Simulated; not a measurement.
# TaN: an axial (c/a) deformation path, part 2 of 2

Aim: for TaN, follow an axial (c/a) deformation at fixed volume.

DFT r2SCAN, scalar-relativistic, plane waves, PAW. The steps go on from the part before.

## (11) Variant: xc pbesol, occupations.method tetrahedron, ecutwfc left out, width left out

Contents of input.yaml:

```yaml
crystal:
  lattice:
    - [5.0754481979, 0.0, 0.0]
    - [-2.537724099, 4.395467075, 0.0]
    - [0.0, 0.0, 3.0953369529]
  atoms:
    - { symbol: Ta, position: [0.0, 0.0, 0.0] }
    - { symbol: Ta, position: [0.3333333333, 0.6666666667, 0.5] }
    - { symbol: Ta, position: [0.6666666667, 0.3333333333, 0.5] }
    - { symbol: "N", position: [0.5, 0.0, 0.0] }
    - { symbol: "N", position: [0.5, 0.5, 0.0] }
    - { symbol: "N", position: [0.0, 0.5, 0.0] }
kpoints:
  mp_grid: { grid: [12, 12, 18] }
hamiltonian:
  xc: pbesol
scf:
  occupations: { method: tetrahedron }
output:
  forces: true
  eigenvalues: true
  stress: true
```

Command:

```bash
$ dft run input.yaml --threads 1 --pin off --max-ram 2560MiB --backend cpu --events-out ev --progress --plain --runs-dir out
```

Output, shortened:

```text
Warning: output.forces, output.stress, relax.cell or npt_langevin: where a Kohn–Sham band that disperses or a degenerate level is filled in part under the method tetrahedron, the forces or the stress that this run publishes need not agree with its energy (scf.occupations.method in the [...]
Warning: RAYON_NUM_THREADS=1 ignored (pool sized by the plan → 1); use --threads N
[...]
Pseudopotentials: kind: paw
Pseudopotential: Ta, paw, valence charge 13, recommended cutoff 420 eV (normal), Ta.paw
Pseudopotential: N, paw, valence charge 5, recommended cutoff 420 eV (normal), N.paw
Functional definition: PBEsol
[...]
Crystal: 6 atoms, lattice volume = 69.054 Å³
Basis set: ecut = 420 eV, 1337 PW (Γ), exchange–correlation on 72×72×48 points (8 copies of the dense FFT grid, shifted against one another)
Bands: 33, of which v1, the nominal top of the filled ones, is band 27 counted from 1 (26 counted from 0)
Symmetry: 24 space group operations
Space group: P6/mmm (ITA 191), of the structure as read, at distance tolerance 4.1e-5 Å
k-points: 190 of 2592
[...]
SCF converged after 7 iterations
Stability not checked: this state was not tested for a lower state beside it, because cold or Methfessel-Paxton smearing, or corrected tetrahedra, fill the levels in a way that the test cannot read (fill_not_monotonic; see scf.lower_state_search)
Free energy (F): -30559.782102 eV
[...]
E sigma→0 (E₀):  -30559.782102 eV
Entropy (-TS):   -0.000003 eV (-0.001 meV/atom)
Fermi energy:    19.008247 eV
[...]
--- Forces (eV/Å), atoms counted from 1 ---
  atom   1  Ta     0.00000000    -0.00000000     0.00000000
  atom   2  Ta    -0.00000000     0.00000000     0.00000000
  atom   3  Ta     0.00000000    -0.00000000     0.00000000
  atom   4  N      0.00000000     0.00000000     0.00000000
  atom   5  N      0.00000000    -0.00000000     0.00000000
  atom   6  N      0.00000000    -0.00000000     0.00000000
[...]
--- Stress (GPa, compression-positive) ---
        0.899044       0.000000       0.000000
        0.000000       0.899044       0.000000
        0.000000       0.000000     -31.452917
  P = ⅓ Tr σ = -9.8849 GPa (-98.849 kbar)
--- Band table (eV; the first three rows and the last of 190) ---
[...]
```

Run time: 19 s. Hardware: 1 thread of Arm Neoverse V2, shared host; peak memory 0.54 GiB.

| run | ending | energy change | pressure (GPa) | gap (eV) | force (eV/Å) | cycles | time |
| --- | --- | --- | --- | --- | --- | --- | --- |
| step 10 | converged | - | -6.4 | 0.00 | 0.00 | 8 | 51 s |
| variant | converged | not comparable | -9.9 | 0.00 | 0.00 | 7 | 19 s |

A change of functional puts the total energy on another scale; the pressure goes from -6.4 to -9.9 GPa. The smearing and cutoff changed too. Cost: 7 SCF cycles against 8, 19 s against 51 s.

## (12) At ρ = 0.960

Contents of input.yaml:

```yaml
crystal:
  lattice:
    - [5.3110641886, 0.0, 0.0]
    - [-2.6555320943, 4.5995165084, 0.0]
    - [0.0, 0.0, 2.8267905516]
  atoms:
    - { symbol: Ta, position: [0.0, 0.0, 0.0] }
    - { symbol: Ta, position: [0.3333333333, 0.6666666667, 0.5] }
    - { symbol: Ta, position: [0.6666666667, 0.3333333333, 0.5] }
    - { symbol: "N", position: [0.5, 0.0, 0.0] }
    - { symbol: "N", position: [0.5, 0.5, 0.0] }
    - { symbol: "N", position: [0.0, 0.5, 0.0] }
basis:
  ecutwfc: 500
kpoints:
  mp_grid: { grid: [12, 12, 18] }
hamiltonian:
  xc: r2scan
scf:
  occupations: { method: gaussian, width: 0.15 }
output:
  forces: true
  stress: true
  eigenvalues: true
```

Command:

```bash
$ dft run input.yaml --threads 1 --pin off --max-ram 2560MiB --backend cpu --events-out ev --progress --plain --runs-dir out
```

Output, shortened:

```text
Warning: RAYON_NUM_THREADS=1 ignored (pool sized by the plan → 1); use --threads N
[...]
[... 4 set-up lines as earlier in the session ...]
[...]
Crystal: 6 atoms, lattice volume = 69.054 Å³
Basis set: ecut = 500 eV, 1739 PW (Γ), exchange–correlation on 160×160×96 points (64 copies of the dense FFT grid, shifted against one another)
Bands: 33, of which v1, the nominal top of the filled ones, is band 27 counted from 1 (26 counted from 0)
[... 2 set-up lines as earlier in the session ...]
k-points: 190 of 2592
[...]
SCF iter   1: F=—  HF=-30992.357724 eV  |F-HF|=—  |Δ(HF+E_count)|=         —  Δρ=1.30e-2  dr2=1.24e-1  dr2_τ=4.73e-1  ethr=1.77e-3  ⟨swp⟩=5.2  Hψ=25593  notcnv=0
[...]
SCF iter   7: F=-30992.555431 eV  HF=-30992.555431 eV  |F-HF|=6.11e-9  |Δ(HF+E_count)|=   1.10e-7  Δρ=1.13e-5  dr2=6.30e-8  dr2_τ=8.21e-9  ethr=1.85e-10  ⟨swp⟩=9.4  Hψ=31859  notcnv=0
[...]
SCF converged after 7 iterations
Free energy (F): -30992.555431 eV
[...]
E sigma→0 (E₀):  -30992.552070 eV
Entropy (-TS):   -0.006722 eV (-1.120 meV/atom)
Fermi energy:    19.214499 eV
[...]
--- Forces (eV/Å), atoms counted from 1 ---
  atom   1  Ta    -0.00000000     0.00000000     0.00000000
  atom   2  Ta     0.00000000    -0.00000000     0.00000000
  atom   3  Ta     0.00000000     0.00000000     0.00000000
  atom   4  N      0.00000000     0.00000000     0.00000000
  atom   5  N     -0.00000000     0.00000000     0.00000000
  atom   6  N      0.00000000     0.00000000     0.00000000
[...]
--- Stress (GPa, compression-positive) ---
       -3.125498       0.000000       0.000000
        0.000000      -3.125498       0.000000
        0.000000       0.000000      17.631468
  P = ⅓ Tr σ = 3.7935 GPa (37.935 kbar)
--- Band table (eV; the first three rows and the last of 190) ---
[...]
```

Run time: 50 s. Hardware: 1 thread of Arm Neoverse V2, shared host; peak memory 0.78 GiB.

## (13) Changed: dispersion d3bj

Changes to input.yaml since step 12:

```diff
@@ -18,2 +18,3 @@
   xc: r2scan
+  dispersion: d3bj
 scf:
@@ -22,3 +23,3 @@
   forces: true
+  eigenvalues: true
   stress: true
-  eigenvalues: true
```

Command:

```bash
$ dft run input.yaml --threads 1 --pin off --max-ram 2560MiB --backend cpu --events-out ev --progress --plain --runs-dir out
```

Output, shortened:

```text
Warning: the engine holds no damping parameters fitted to this dispersion correction and functional, so the run takes those fitted to r2scan beside the three-body term, which d3bj leaves out (hamiltonian.dispersion, under Limitations)
Warning: RAYON_NUM_THREADS=1 ignored (pool sized by the plan → 1); use --threads N
[...]
[... 4 set-up lines as earlier in the session ...]
[...]
Crystal: 6 atoms, lattice volume = 69.054 Å³
Basis set: ecut = 500 eV, 1739 PW (Γ), exchange–correlation on 160×160×96 points (64 copies of the dense FFT grid, shifted against one another)
Bands: 33, of which v1, the nominal top of the filled ones, is band 27 counted from 1 (26 counted from 0)
[... 2 set-up lines as earlier in the session ...]
k-points: 190 of 2592
[...]
SCF iter   1: F=—  HF=-30993.593696 eV  |F-HF|=—  |Δ(HF+E_count)|=         —  Δρ=1.30e-2  dr2=1.24e-1  dr2_τ=4.73e-1  ethr=1.77e-3  ⟨swp⟩=5.2  Hψ=25593  notcnv=0
[...]
SCF iter   7: F=-30993.791402 eV  HF=-30993.791402 eV  |F-HF|=6.11e-9  |Δ(HF+E_count)|=   1.10e-7  Δρ=1.13e-5  dr2=6.30e-8  dr2_τ=8.21e-9  ethr=1.85e-10  ⟨swp⟩=9.4  Hψ=31859  notcnv=0
[...]
SCF converged after 7 iterations
Free energy (F): -30993.791402 eV
[...]
E sigma→0 (E₀):  -30993.788042 eV
Entropy (-TS):   -0.006722 eV (-1.120 meV/atom)
Fermi energy:    19.214499 eV
[...]
--- Forces (eV/Å), atoms counted from 1 ---
  atom   1  Ta     0.00000000     0.00000000     0.00000000
  atom   2  Ta     0.00000000    -0.00000000     0.00000000
  atom   3  Ta     0.00000000     0.00000000     0.00000000
  atom   4  N      0.00000000     0.00000000     0.00000000
  atom   5  N      0.00000000     0.00000000     0.00000000
  atom   6  N      0.00000000     0.00000000     0.00000000
[...]
--- Stress (GPa, compression-positive) ---
       -6.024785      -0.000000       0.000000
        0.000000      -6.024785       0.000000
        0.000000       0.000000      14.747819
  P = ⅓ Tr σ = 0.8994 GPa (8.994 kbar)
--- Band table (eV; the first three rows and the last of 190) ---
[...]
```

It took 50 s on 1 thread of Arm Neoverse V2, shared host; peak memory 0.78 GiB.

| run | ending | energy change | pressure (GPa) | gap (eV) | force (eV/Å) | cycles | time |
| --- | --- | --- | --- | --- | --- | --- | --- |
| step 12 | converged | 0 | 3.8 | 0.00 | 0.00 | 7 | 50 s |
| variant | converged | -206.0 meV/atom (offset of the dispersion model) | 0.9 | 0.00 | 0.00 | 7 | 50 s |

Changing the dispersion term moves the energy by -206.0 meV/atom, and the pressure goes from 3.8 to 0.9 GPa. The dispersion term adds attraction between atoms and pulls the pressure down.

## (14) Point ρ = 1.050

Changes to input.yaml since step 12:

```diff
@@ -2,5 +2,5 @@
   lattice:
-    - [5.3110641886, 0.0, 0.0]
-    - [-2.6555320943, 4.5995165084, 0.0]
-    - [0.0, 0.0, 2.8267905516]
+    - [5.1547648874, 0.0, 0.0]
+    - [-2.5773824437, 4.464157343, 0.0]
+    - [0.0, 0.0, 3.0008135239]
   atoms:
```

Command:

```bash
$ dft run input.yaml --threads 1 --pin off --max-ram 2560MiB --backend cpu --events-out ev --progress --plain --runs-dir out
```

Output, shortened:

```text
[...]
SCF converged after 8 iterations
Free energy (F): -30992.535039 eV
[...]
E sigma→0 (E₀):  -30992.529657 eV
Entropy (-TS):   -0.010763 eV (-1.794 meV/atom)
Fermi energy:    19.226312 eV
[...]
--- Forces (eV/Å), atoms counted from 1 ---
  atom   1  Ta     0.00000000    -0.00000000     0.00000000
  atom   2  Ta    -0.00000000     0.00000000     0.00000000
  atom   3  Ta    -0.00000000    -0.00000000     0.00000000
  atom   4  N     -0.00000000    -0.00000000     0.00000000
  atom   5  N      0.00000000    -0.00000000     0.00000000
  atom   6  N      0.00000000     0.00000000     0.00000000
[...]
--- Stress (GPa, compression-positive) ---
        2.964733       0.000000       0.000000
       -0.000000       2.964733       0.000000
        0.000000       0.000000     -16.838845
  P = ⅓ Tr σ = -3.6365 GPa (-36.365 kbar)
--- Band table (eV; the first three rows and the last of 190) ---
[...]
```

It took 51 s on 1 thread of Arm Neoverse V2, shared host; peak memory 0.78 GiB.

## (15) All points together

All points in order; energies are free energies above the reference cell:

| ρ | ΔE (meV/atom) | pressure (GPa) | space group |
| --- | --- | --- | --- |
| 0.850 | 338.1 | 19.2 | P6/mmm |
| 0.920 | 85.9 | 8.5 | P6/mmm |
| 0.960 | 20.3 | 3.8 | P6/mmm |
| 1.000 | 0.0 | 0.0 | P6/mmm |
| 1.050 | 23.7 | -3.6 | P6/mmm |
| 1.100 | 85.3 | -6.4 | P6/mmm |
| 1.200 | 281.9 | -9.6 | P6/mmm |

## (16) Results

The summary covers parts 1 to 2.

| quantity | value |
| --- | --- |
| highest point | 338.1 meV/atom at ρ = 0.850 |
| step 5, run with mixing.algorithm broyden, mixing.beta 0.1 (against step 4) | 0.0 meV/atom |
| step 8, run with occupations.method methfessel_paxton, occupations.width 5.0 (against step 7) | converged, 8 SCF cycles; not a sound result |
| step 11, run with xc pbesol, occupations.method tetrahedron, ecutwfc left out, width left out (against step 10) | converged; the pressure goes from -6.4 to -9.9 GPa |
| step 13, run with dispersion d3bj (against step 12) | -206.0 meV/atom; the pressure goes from 3.8 to 0.9 GPa |

In words: No sampled point lies below the undisturbed cell. No sampled point inside the path is a dip, apart from those named. Spin-orbit coupling is left out for Ta.
